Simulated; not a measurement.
# BaB2Ir2 (P1): convergence with smearing width

Aim: find how far smearing width must go before the results for BaB2Ir2 settle, at LDA. This setting moves, with any that are tied to it; all else stays.

All numbers are computed with an electronic-structure code; they aren't measurements. Logs are shortened: lines on timing, memory, paths and dates and some standing lists are left out, and cuts for length are marked.

### 1 The cell of the first run

The typed cell holds 5 atoms: a = 6.346 Å, b = 6.346 Å, c = 6.346 Å, α = 143.88°, β = 143.88°, γ = 52.01°.

The cell isn't the ideal one: atoms moved at random, drawn with an rms of 0.05 Å.

### 2 With smearing width 0.3 eV

The input, input.yaml:

```yaml
crystal:
  lattice:
    - [-1.9675, 1.9675, 5.7035]
    - [1.9675, -1.9675, 5.7035]
    - [1.9675, 1.9675, -5.7035]
  atoms:
    - { symbol: Ir, position: [0.237977, 0.756213, 0.491151] }
    - { symbol: Ir, position: [0.754487, 0.261673, 0.515342] }
    - { symbol: Ba, position: [-0.006913, -0.001949, -0.005841] }
    - { symbol: B, position: [0.636745, 0.615864, 0.000574] }
    - { symbol: B, position: [0.369857, 0.390584, 0.016542] }
hamiltonian:
  xc: lda
  pseudopotentials: { kind: paw }
kpoints:
  mp_grid: { grid: [5, 5, 7] }
scf:
  occupations: { method: fermi_dirac, width: 0.3 }
output:
  forces: true
  stress: true
  eigenvalues: true
```

Potentials or basis: built-in PAW.

Run with:

```
dft run input.yaml --threads 2 --pin off --max-ram 5632MiB --backend cpu --events-out ev --progress --plain --runs-dir out
```

Wall time 11 s (2 threads of Arm Neoverse V2, shared host); peak memory 0.45 GiB.

What came out:

```
Free energy            : -29405.3840 eV
Pressure               : -21.6 GPa
Largest force          : 3.758 eV/Å
Band gap on the k mesh : none (metal or under the smearing width)
```

### 3 With smearing width 0.2 eV

Edit input.yaml of step 2 so:

```diff
@@ -17,3 +17,3 @@
 scf:
-  occupations: { method: fermi_dirac, width: 0.3 }
+  occupations: { method: fermi_dirac, width: 0.2 }
 output:
```

Potentials or basis: built-in PAW.

Run with:

```
dft run input.yaml --threads 2 --pin off --max-ram 5632MiB --backend cpu --events-out ev --progress --plain --runs-dir out
```

Wall time 10 s (2 threads of Arm Neoverse V2, shared host); peak memory 0.43 GiB.

What came out:

| Quantity | Value |
| --- | --- |
| Free energy | -29405.1389 eV |
| Pressure | -22.0 GPa |
| Largest force | 3.826 eV/Å |
| Band gap on the k mesh | none (metal or under the smearing width) |

### 4 With smearing width 0.15 eV

Edit input.yaml of step 3 so:

```diff
@@ -17,3 +17,3 @@
 scf:
-  occupations: { method: fermi_dirac, width: 0.2 }
+  occupations: { method: fermi_dirac, width: 0.15 }
 output:
```

Run with:

```
dft run input.yaml --threads 2 --pin off --max-ram 5632MiB --backend cpu --events-out ev --progress --plain --runs-dir out
```

Run time: 9.8 s. Hardware: 2 threads of Arm Neoverse V2, shared host; peak memory 0.44 GiB.

What came out:

| Property | Result |
| --- | --- |
| Free energy | -29405.0503 eV |
| Pressure | -22.2 GPa |
| Largest force | 3.853 eV/Å |
| Band gap on the k mesh | none (metal or under the smearing width) |

### 5 With smearing width 0.1 eV

Edit input.yaml of step 4 so:

```diff
@@ -17,3 +17,3 @@
 scf:
-  occupations: { method: fermi_dirac, width: 0.15 }
+  occupations: { method: fermi_dirac, width: 0.1 }
 output:
```

Run with:

```
dft run input.yaml --threads 2 --pin off --max-ram 5632MiB --backend cpu --events-out ev --progress --plain --runs-dir out
```

Run time: 9.5 s. Hardware: 2 threads of Arm Neoverse V2, shared host; peak memory 0.43 GiB.

What came out:

```
Free energy            : -29404.9859 eV
Pressure               : -22.3 GPa
Largest force          : 3.875 eV/Å
Band gap on the k mesh : none (metal or under the smearing width)
```

### 6 With smearing width 0.05 eV

Edit input.yaml of step 5 so:

```diff
@@ -17,3 +17,3 @@
 scf:
-  occupations: { method: fermi_dirac, width: 0.1 }
+  occupations: { method: fermi_dirac, width: 0.05 }
 output:
```

Potentials or basis: built-in PAW.

Run with:

```
dft run input.yaml --threads 2 --pin off --max-ram 5632MiB --backend cpu --events-out ev --progress --plain --runs-dir out
```

Run time: 9.6 s. Hardware: 2 threads of Arm Neoverse V2, shared host; peak memory 0.43 GiB.

The run converged. Its results:

| Item | Value |
| --- | --- |
| Free energy | -29404.9472 eV |
| Pressure | -22.4 GPa |
| Largest force | 3.890 eV/Å |
| Band gap on the k mesh | none (metal or under the smearing width) |

### 7 With smearing width 0.025 eV

Edit input.yaml of step 6 so:

```diff
@@ -17,3 +17,3 @@
 scf:
-  occupations: { method: fermi_dirac, width: 0.05 }
+  occupations: { method: fermi_dirac, width: 0.025 }
 output:
```

Run with:

```
dft run input.yaml --threads 2 --pin off --max-ram 5632MiB --backend cpu --events-out ev --progress --plain --runs-dir out
```

Run time: 9.7 s. Hardware: 2 threads of Arm Neoverse V2, shared host; peak memory 0.43 GiB.

The run converged. Its results:

```
Free energy            : -29404.9375 eV
Pressure               : -22.4 GPa
Largest force          : 3.892 eV/Å
Band gap on the k mesh : none (metal or under the smearing width)
```

### 8 With smearing width 0.01 eV

Edit input.yaml of step 7 so:

```diff
@@ -17,3 +17,3 @@
 scf:
-  occupations: { method: fermi_dirac, width: 0.025 }
+  occupations: { method: fermi_dirac, width: 0.01 }
 output:
```

Run with:

```
dft run input.yaml --threads 2 --pin off --max-ram 5632MiB --backend cpu --events-out ev --progress --plain --runs-dir out
```

Wall time 9.8 s (2 threads of Arm Neoverse V2, shared host); peak memory 0.43 GiB.

The run converged. Its results:

```
Free energy            : -29404.9348 eV
Pressure               : -22.5 GPa
Largest force          : 3.893 eV/Å
Band gap on the k mesh : none (metal or under the smearing width)
```

### 9 With smearing width 0.005 eV

Edit input.yaml of step 8 so:

```diff
@@ -17,3 +17,3 @@
 scf:
-  occupations: { method: fermi_dirac, width: 0.01 }
+  occupations: { method: fermi_dirac, width: 0.005 }
 output:
```

Potentials or basis: built-in PAW.

Run with:

```
dft run input.yaml --threads 2 --pin off --max-ram 5632MiB --backend cpu --events-out ev --progress --plain --runs-dir out
```

What it wrote:

```text
Warning: RAYON_NUM_THREADS=2 ignored (pool sized by the plan → 2); use --threads N
basis.fft_grid_basis auto: the FFT boxes are laid along the combinations [[1, 0, 1], [0, 1, 1], [0, 0, 1]] of the cell's own vectors, 3.935, 3.935 and 6.346 Å long. The dense box has 27×27×45 points. Along the cell's own vectors, as sized, it would have 45×45×45, 2.78 times as many. basis.fft_grid_basis: typed keeps the cell's own vectors: state it where this run's energies or levels are differenced outside the engine with another run's, or held beside a run that keeps those vectors.
Engine: dft, aarch64-unknown-linux-gnu
Pseudopotentials: kind: paw
Pseudopotential: Ir, paw, valence charge 17, recommended cutoff 420 eV (normal), Ir.paw
Pseudopotential: Ba, paw, valence charge 10, recommended cutoff 420 eV (normal), Ba.paw
Pseudopotential: B, paw, valence charge 3, recommended cutoff 420 eV (normal), B.paw
Functional definition: SPW92
  exchange = slater_x
  correlation = pw_c
Crystal: 5 atoms, lattice volume = 88.314 Å³
Basis set: ecut = 420 eV, 1719 PW (Γ), FFT grids on a1+a3, a2+a3, a3
Bands: 30, of which v1, the nominal top of the filled ones, is band 25 counted from 1 (24 counted from 0)
Symmetry: 1 space group operations
Space group: P1 (ITA 1), of the structure as read, at distance tolerance 4.5e-5 Å
k-points: 88 of 175 (time reversal used)
Non-local potential: Ir, projectors of the file, l = 0: 3, l = 1: 2, l = 2: 2, l = 3: 1
Non-local potential: Ba, projectors of the file, l = 0: 3, l = 1: 2, l = 2: 2, l = 3: 2
Non-local potential: B, projectors of the file, l = 0: 2, l = 1: 2, l = 2: 1
PAW form: soft (Blöchl's): semilocal exchange-correlation on the pseudo side does not see the compensation charge
PAW frozen core: Ir, regenerated for the run's functional, and the local potential with it (the file was generated under x = pbe(κ = 0.804, μ = 0.2195149727645171), c = pbe(β = 0.06672455060314922))
PAW frozen core: Ba, regenerated for the run's functional, and the local potential with it (the file was generated under x = pbe(κ = 0.804, μ = 0.2195149727645171), c = pbe(β = 0.06672455060314922))
PAW frozen core: B, regenerated for the run's functional, and the local potential with it (the file was generated under x = pbe(κ = 0.804, μ = 0.2195149727645171), c = pbe(β = 0.06672455060314922))
PAW one-centre angular grid: Ir, 590 points (default); XC on 64 Gauss nodes
PAW one-centre angular grid: Ba, 194 points (default); XC on 64 Gauss nodes
PAW one-centre angular grid: B, 110 points (default); XC on 64 Gauss nodes
Initial density: superposition of atomic densities (neutral atoms: chi_scale 0, normalization atom), corrected by the library's trained network
Initial wavefunctions: pseudopotential atomic-orbital guess
Functional: x = slater, c = lda
SCF iter   1: F=—  HF=-29404.943169 eV  |F-HF|=—  |Δ(HF+E_count)|=         —  Δρ=6.11e-3  dr2=6.02e-2  ethr=1.77e-3  ⟨swp⟩=7.1  Hψ=12099  notcnv=0
preconditioner: auto → Resta (q_TF=auto, 2.482 Å⁻¹)  ε∞=11.4  [insulator: Δε(μ)=0.020 eV  Ē_g=6.924 eV  σ=0.005 eV  W_gap=0.53  n_scr=24 (ndim 8)  ℏωp=22.4 eV  f_vac=0.000  D(μ)=3.53/eV (n_scr^D=32)  ε∞_Penn≈11.4]
SCF iter   2: F=—  HF=-29404.936469 eV  |F-HF|=—  |Δ(HF+E_count)|=   6.70e-3  Δρ=2.88e-3  dr2=1.16e-2  ethr=1.20e-4  ⟨swp⟩=2.0  Hψ=5888  notcnv=0  defer=64
SCF iter   3: F=—  HF=-29404.934506 eV  |F-HF|=—  |Δ(HF+E_count)|=   1.96e-3  Δρ=6.49e-4  dr2=8.72e-4  ethr=2.33e-5  ⟨swp⟩=2.7  Hψ=4074  notcnv=0  defer=64
SCF iter   4: F=—  HF=-29404.934406 eV  |F-HF|=—  |Δ(HF+E_count)|=   1.00e-4  Δρ=1.88e-4  dr2=5.55e-5  ethr=1.74e-6  ⟨swp⟩=2.0  Hψ=4660  notcnv=0  defer=64
SCF iter   5: F=—  HF=-29404.934403 eV  |F-HF|=—  |Δ(HF+E_count)|=   3.36e-6  Δρ=2.11e-5  dr2=5.80e-7  ethr=1.11e-7  ⟨swp⟩=2.2  Hψ=3922  notcnv=0  defer=64
SCF iter   6: F=-29404.934403 eV  HF=-29404.934403 eV  |F-HF|=9.62e-9  |Δ(HF+E_count)|=   8.01e-8  Δρ=5.93e-6  dr2=3.04e-8  ethr=2.00e-10  ⟨swp⟩=9.0  Hψ=12495  notcnv=0
SCF 1 converged in 6 iterations: F = -29404.934403 eV  dr2 = 3.04e-8
SCF converged after 6 iterations
Free energy (F): -29404.934403 eV
Harris-Foulkes:  -29404.934403 eV  (|F-HF|=9.62e-9)
Internal energy: -29404.934181 eV  (E = F + TS)
E sigma→0 (E₀):  -29404.934292 eV
Entropy (-TS):   -0.000221 eV (-0.044 meV/atom)
Fermi energy:    12.919670 eV
--- Per-component energies (eV) ---
  E_band       = -511.775840
  E_kinetic    = 1490.276000
  E_local      = -4786.854083  (includes V_loc(G=0)·N_el)
  E_nonlocal   = 245.107584
  E_hartree    = 1930.919241
  E_xc         = -756.086310
  E_vxc        = -801.905368  (∫ρ·V_xc dr)
  E_paw        = -23108.163507  (= ΣΔE_a)
  E_vpaw       = -520.243946  (= ΣTr[D̂ρ^β])
  E_aug_tail   = 0.000089  (compensation charges beyond the density's cutoff)
  E_ewald      = -4421.330585
  E_core_change = 1.197389  (= ΣΔE_core)
  E_smearing   = -0.000221  (= −TS)
  E_closure    = -0.000000  (closes the sum)
  Σ components = -29404.934403   (vs F -29404.934403, Δ=0.00e0)
--- Forces (eV/Å), atoms counted from 1 ---
  atom   1  Ir     0.10489053     0.33094401    -0.13764321
  atom   2  Ir    -0.13274590    -0.29740238    -0.01998588
  atom   3  Ba     0.08705974     0.12906589     0.12627150
  atom   4  B      0.15977511    -0.15820999     3.88887207
  atom   5  B     -0.21898270    -0.00440267    -3.85752762
  max |Σ_I F_I| component: 1.31e-5 eV/Å
--- Stress (GPa, compression-positive) ---
      -20.762830      -0.046409       0.679539
       -0.046409     -20.342223      -0.459829
        0.679539      -0.459826     -26.259792
  P = ⅓ Tr σ = -22.4549 GPa (-224.549 kbar)
--- Band table (eV; the first three rows and the last of 88) ---
  k-point 0: bands = ["-78.9530", "-78.9211", "-35.9119", "-35.8877", "-35.6557", "-35.6164", "-35.5988", "-35.5810", "-13.7415", "0.8024", "1.2614", "1.2679", "3.8219", "6.1168", "8.0670", "8.4539", "9.1187", "9.1523", "10.6271", "11.4845", "11.4932", "11.6593", "11.9058", "13.3499", "13.4847", "13.5778", "14.2547", "14.9588", "16.6567", "16.7316"]
  k-point 1: bands = ["-78.9501", "-78.9240", "-35.8952", "-35.8571", "-35.6736", "-35.6464", "-35.5972", "-35.5869", "-13.7133", "0.8598", "0.9998", "1.1116", "4.3871", "6.2790", "8.3609", "8.7549", "9.0446", "9.4629", "10.0981", "10.5615", "11.7948", "11.8362", "12.0017", "12.5682", "12.9427", "13.4340", "14.4675", "15.1061", "15.4457", "17.2431"]
  k-point 2: bands = ["-78.9436", "-78.9305", "-35.9110", "-35.8325", "-35.7016", "-35.6334", "-35.6062", "-35.5794", "-13.6505", "0.6361", "0.7913", "0.9917", "5.5090", "6.5433", "7.8326", "8.8736", "9.4364", "9.8761", "10.1921", "10.4213", "10.8498", "11.4631", "11.7783", "12.1084", "12.4159", "13.0582", "14.6482", "15.0930", "15.4009", "16.5359"]
  k-point 87: bands = ["-78.9426", "-78.9315", "-35.9298", "-35.8160", "-35.6820", "-35.6318", "-35.6160", "-35.5892", "-13.6446", "0.5273", "0.8582", "0.9933", "5.6400", "6.4806", "7.8798", "8.8003", "9.4697", "9.9036", "10.3654", "10.4801", "10.7633", "11.2031", "11.8871", "12.0194", "12.5286", "12.8905", "14.5489", "15.2618", "15.3415", "16.2301"]
```

It took 9.7 s on 2 threads of Arm Neoverse V2, shared host; peak memory 0.43 GiB.

Results:

```yaml
Free_energy: -29404.9344 eV
Pressure: -22.5 GPa
Largest_force: 3.895 eV/Å
Band_gap_on_the_k_mesh: none (metal or under the smearing width)
```

### 10 Result

```csv
smearing width,"energy less the tightest run, at zero smearing (meV/atom)",pressure (GPa),largest force (eV/Å),SCF cycles,CPU time (s),peak memory (GiB)
0.3 eV,-2.89,-21.58,3.758,8,23,0.45
0.2 eV,-0.89,-22.03,3.826,7,20,0.43
0.15 eV,-0.19,-22.19,3.853,6,19,0.44
0.1 eV,0.03,-22.32,3.875,6,19,0.43
0.05 eV,-0.01,-22.41,3.890,6,19,0.43
0.025 eV,0.00,-22.44,3.892,6,19,0.43
0.01 eV,0.01,-22.45,3.893,6,19,0.43
0.005 eV,0.00,-22.45,3.895,6,19,0.43
```

Against the tightest run, the energy stays within 1 meV/atom from 0.2 eV on; the pressure stays within 0.1 GPa from 0.05 eV on; the largest force stays within 0.005 eV/Å from 0.025 eV on. Narrower smearing needs a denser k mesh, so at a fixed mesh the narrowest width isn't the most accurate. The tightest run that finished is the yardstick and may itself not be fully converged.

Caveats: the cell's inner coordinates are idealised or old, which leaves forces on the atoms; the PAW data sets come from PBE, with cores solved anew for the run's functional, which leaves a small shift of forces and pressure.
